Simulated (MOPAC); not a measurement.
# PM7-HH run of C12H10O (diphenyl oxide)

Aim: a geometry optimisation of C12H10O (diphenyl oxide). 

Program for the calculation: MOPAC 23.2.5.

12 further runs of the same task are left out: 12 set aside as unsound or not needed.

### Step 1. The molecule

C12H10O: 23 atoms, total charge 0, spin state singlet. As SMILES, `c1ccc(Oc2ccccc2)cc1`. All atoms were displaced at random from a relaxed shape. The run starts from this shape.

Some bond lengths: C1–C2 1.387 Å, C2–C3 1.405 Å, C3–C4 1.379 Å, C4–O5 1.378 Å, O5–C6 1.355 Å, C6–C7 1.371 Å, C7–C8 1.378 Å, C8–C9 1.402 Å, C9–C10 1.360 Å, C6–C11 1.419 Å, C10–C11 1.378 Å, C4–C12 1.377 Å, C1–C13 1.394 Å, C12–C13 1.388 Å, C1–H14 1.087 Å, C2–H15 1.084 Å. Some angles: C1–C2–C3 119.2°, C2–C1–C13 120.8°, C2–C3–C4 119.3°, C3–C4–O5 116.5°, C3–C4–C12 121.6°, O5–C4–C12 121.8°, C4–O5–C6 122.4°, O5–C6–C7 123.4°, O5–C6–C11 117.0°, C7–C6–C11 119.5°.

### Step 2. A geometry optimisation at PM7-HH

Contents of job.mop:

```
PM7-HH PRECISE CYCLES=300 EF GNORM=0.02 DISP MULLIK AUX(PRECISION=9) THREADS=1
job C12H10O

C     -1.538879    -2.452131    -2.366711
C     -0.433619    -3.108314    -1.845974
C      0.478572    -2.390257    -1.054576
C      0.256811    -1.050560    -0.815427
O      1.217950    -0.390474    -0.081309
C      0.920262     0.651199     0.732772
C     -0.267546     0.767443     1.406735
C     -0.495053     1.805819     2.284186
C      0.497498     2.784650     2.431264
C      1.679391     2.691489     1.765157
C      1.928313     1.632082     0.919748
C     -0.820833    -0.389396    -1.361825
C     -1.739036    -1.092798    -2.128779
H     -2.258494    -2.979931    -2.987482
H     -0.279984    -4.159408    -2.060830
H      1.338233    -2.896275    -0.662061
H     -1.052095    -0.005382     1.287585
H     -1.433266     1.891257     2.804154
H      0.294772     3.609110     3.103377
H      2.454293     3.408028     1.919844
H      2.825624     1.536635     0.390741
H     -0.968257     0.701435    -1.159999
H     -2.590102    -0.594094    -2.556575
```

Command:

```bash
mopac job.mop
```

**Question.** What will come out? Wanted: total energy at the end; dipole moment; HOMO energy; LUMO energy; HOMO–LUMO gap; dispersion energy; heat of formation.

Computed results:

At PM7-HH:

```
               quantity          value
total energy at the end   -69.94464 Eh
          dipole moment         1.13 D
            HOMO energy       -9.03 eV
            LUMO energy       -0.04 eV
          HOMO–LUMO gap        8.99 eV
      dispersion energy  -15.45 kJ/mol
      heat of formation  13.8 kcal/mol
```

At the final geometry: Some bond lengths: C1–C2 1.396 Å, C2–C3 1.391 Å, C3–C4 1.397 Å, C4–O5 1.375 Å, O5–C6 1.375 Å, C6–C7 1.394 Å, C7–C8 1.393 Å, C8–C9 1.395 Å, C9–C10 1.396 Å, C6–C11 1.397 Å, C10–C11 1.391 Å, C4–C12 1.394 Å, C1–C13 1.395 Å, C12–C13 1.393 Å, C1–H14 1.088 Å, C2–H15 1.090 Å. Some angles: C1–C2–C3 120.4°, C2–C1–C13 120.3°, C2–C3–C4 118.2°, C3–C4–O5 114.1°, C3–C4–C12 122.5°, O5–C4–C12 123.1°, C4–O5–C6 117.9°, O5–C6–C7 123.2°, O5–C6–C11 114.1°, C7–C6–C11 122.5°. The optimisation took 82 steps and changed the energy by -0.246 eV. The measured heat of formation at 298 K is 12.4 kcal/mol (CRC Handbook of Chemistry and Physics); the method is off by +1.3 kcal/mol.

**Sources of the measured values.**

CRC Handbook of Chemistry and Physics quotes, for the gas at 298.15 K: heat of formation 12.4 kcal/mol.

Time and hardware: the MOPAC run behind this (23 atoms in its input) took 0.46 s on one thread of AMD EPYC 9R45 (Zen 5). The host was shared, so the time is rough.
